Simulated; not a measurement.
Program: an electronic-structure code.

Input file:

```yaml
accuracy: low
crystal:
  lattice:
    - [-6.144537, -3.062091, -3.071511]
    - [6.144537, -3.062091, -3.071511]
    - [0.0, -6.124182, 6.143021]
  atoms:
    - { symbol: Pb, position: [0.7612605, 0.2612605, 0.4887395] }
    - { symbol: Pb, position: [0.2612605, 0.2612605, 0.2387395] }
    - { symbol: F, position: [0.6308095, 0.3955825, 0.229333] }
    - { symbol: F, position: [0.1530535, 0.3882805, 0.486804] }
    - { symbol: F, position: [0.8955825, 0.6308095, 0.479333] }
    - { symbol: F, position: [0.8882805, 0.1530535, 0.236804] }
    - { symbol: Pb, position: [0.7612605, 0.2612605, 0.9887395] }
    - { symbol: Pb, position: [0.2612605, 0.2612605, 0.7387395] }
    - { symbol: F, position: [0.6308095, 0.3955825, 0.729333] }
    - { symbol: F, position: [0.1530535, 0.3882805, 0.986804] }
    - { symbol: F, position: [0.8955825, 0.6308095, 0.979333] }
    - { symbol: F, position: [0.8882805, 0.1530535, 0.736804] }
    - { symbol: Pb, position: [0.2612605, 0.7612605, 0.4887395] }
    - { symbol: Pb, position: [0.7612605, 0.7612605, 0.2387395] }
    - { symbol: F, position: [0.1308095, 0.8955825, 0.229333] }
    - { symbol: F, position: [0.6530535, 0.8882805, 0.486804] }
    - { symbol: F, position: [0.3955825, 0.1308095, 0.479333] }
    - { symbol: F, position: [0.3882805, 0.6530535, 0.236804] }
    - { symbol: Pb, position: [0.2612605, 0.7612605, 0.9887395] }
    - { symbol: Pb, position: [0.7612605, 0.7612605, 0.7387395] }
    - { symbol: F, position: [0.6530535, 0.8882805, 0.986804] }
    - { symbol: F, position: [0.3955825, 0.1308095, 0.979333] }
    - { symbol: F, position: [0.3882805, 0.6530535, 0.736804] }
basis:
  ecutwfc: 420.0
kpoints:
  mp_grid: { grid: [1, 1, 1] }
hamiltonian:
  xc: pbe
  dispersion: d3bj
scf:
  occupations: { method: fermi_dirac, width: 0.05 }
  lower_state_search: "off"
  max_iter: 93
md:
  timestep: 1000.0
  n_steps: 25
  ensemble: nvt_langevin
  temperature: 650.0
  initial_velocities: maxwell_boltzmann
  seed: 400257
  friction: 0.01
```

Launched with:

```bash
$ dft run input.yaml --threads 1 --pin off --max-ram 3072MiB --backend cpu --events-out ev --progress --plain --runs-dir out
```

Problem. Is this a sound run?

Solution. The time step is many times too long. The program accepted the input, but its numbers aren't properties of this system. The run was cut off at its time limit.

```
WARN: dispersion: an atom stands within reach of a switch of its C6 between two reference coordination numbers of its element: through that C6 alone, e_disp changes by 0.025 eV or more while the distances to its neighbours run over a stretch of 0.05 Å that contains this geometry (sites counted from …
md step     0: t =     0.00 fs  T =   621.7 K  F+E_penalty+E_count = -107390.11956139 eV  E_kin = 1.848418 eV  (20 SCF iters)
[... lines left out ...]
```

Run time: the PBE-D3(BJ) dynamics run behind this (23 atoms in its input) was stopped at its time limit after 4.2 min of wall time on one thread of Arm Neoverse V1, with a peak memory of 0.51 GiB. The host was shared, so the time is rough. The program was a development build.
